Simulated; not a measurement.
# Sc3Al3N2: the cost of one run

Program: an electronic-structure code. Level of theory: DFT PBE, scalar-relativistic, plane waves, PAW. These are calculated values, not measurements.

4 further runs of the same task are left out: 4 set aside as unsound or not needed.

## Step 1: Starting point

It takes space group P4mm (No. 99, tetragonal). The conventional cell has a = 3.379 Å, b = 3.379 Å, c = 25.448 Å, α = 90.00°, β = 90.00°, γ = 90.00°. Sc (site symmetry 4mm) is surrounded by 4 Al at 2.93 Å. Al (site symmetry 4mm) has 8 Sc at 2.93 Å as nearest neighbours. Sc (site symmetry 4mm) has 8 Al at 2.93 Å as nearest neighbours. Al (site symmetry 4mm) has 8 Sc at 2.93 to 2.94 Å and 6 Al at 3.26 to 3.39 Å as nearest neighbours. Sc (site symmetry 4mm) has 8 Al at 2.85 to 2.94 Å as nearest neighbours. Al (site symmetry 4mm) has 4 Sc at 2.85 Å and 5 Al at 3.26 to 3.38 Å as nearest neighbours.

Coordinates:

```cif
data_structure
_symmetry_space_group_name_H-M 'P 1'
_symmetry_Int_Tables_number 1
_cell_length_a 3.3791
_cell_length_b 3.3791
_cell_length_c 25.4477
_cell_angle_alpha 90.000
_cell_angle_beta 90.000
_cell_angle_gamma 90.000
_cell_volume 290.57
loop_
_atom_site_label
_atom_site_type_symbol
_atom_site_fract_x
_atom_site_fract_y
_atom_site_fract_z
_atom_site_occupancy
Sc1 Sc 0.50000 0.50000 0.33402 1
Al1 Al 0.00000 0.00000 0.40041 1
Sc2 Sc 0.50000 0.50000 0.46680 1
Al2 Al 0.00000 0.00000 0.53355 1
Sc3 Sc 0.50000 0.50000 0.60072 1
Al3 Al 0.00000 0.00000 0.66154 1
```

Planes are indexed in the bulk's conventional cell (Pm-3m (No. 221)), a = 3.379 Å, b = 3.379 Å, c = 3.379 Å, α = 90.00°, β = 90.00°, γ = 90.00°.

This (100) slab, 8.4 Å thick as cut, with 17 Å of vacuum; its outer planes are Al (top) and Sc (bottom), was relaxed beforehand with its lower half held: -8020.4733 eV, work function 3.87 eV (top face), 3.35 eV (bottom face), dipole along +c -0.033 e·Å per cell.

## Step 2: N2 at the top (Al) site

Contents of input.yaml:

```yaml
crystal:
  lattice:
    - [3.3790994137, 0.0, 0.0]
    - [0.0, 3.3790994137, 0.0]
    - [0.0, 0.0, 28.5477485342]
  atoms:
    - { symbol: Sc, position: [0.5, 0.5, 0.2977467729] }
    - { symbol: Al, position: [0.0, 0.0, 0.3569300639] }
    - { symbol: Sc, position: [0.5, 0.5, 0.4161133548] }
    - { symbol: Al, position: [0.0, 0.0, 0.4756156429] }
    - { symbol: Sc, position: [0.5, 0.5, 0.5354895889] }
    - { symbol: Al, position: [0.0, 0.0, 0.5897022634] }
    - { symbol: "N", position: [0.0, 0.0, 0.6639638115] }
    - { symbol: "N", position: [0.0, 0.0, 0.7024957468] }
basis:
  ecutwfc: 420
kpoints:
  mp_grid: { grid: [9, 9, 1] }
hamiltonian:
  xc: pbe
scf:
  occupations: { method: gaussian, width: 0.1 }
output:
  forces: true
  eigenvalues: true
  write_density: true
  write_potential: true
  elf: true
  volumetric_format: npy
relax:
  adjacent_minimum: "off"
  f_tol: 0.03
  max_steps: 70
  constraints: [{ sites: [0, 1, 2] }]
efield:
  axis: 3
  dipole_correction: true
  ramp_width: 0.04
```

On the command line:

```console
$ dft run input.yaml --threads 1 --pin off --max-ram 2560MiB --backend cpu --events-out ev --progress --plain --runs-dir out
```

Q: Estimate wall time and peak memory on 1 thread of Intel Xeon 6975P-C (Granite Rapids), shared host.

About 55 s, with a peak of 0.56 GiB.
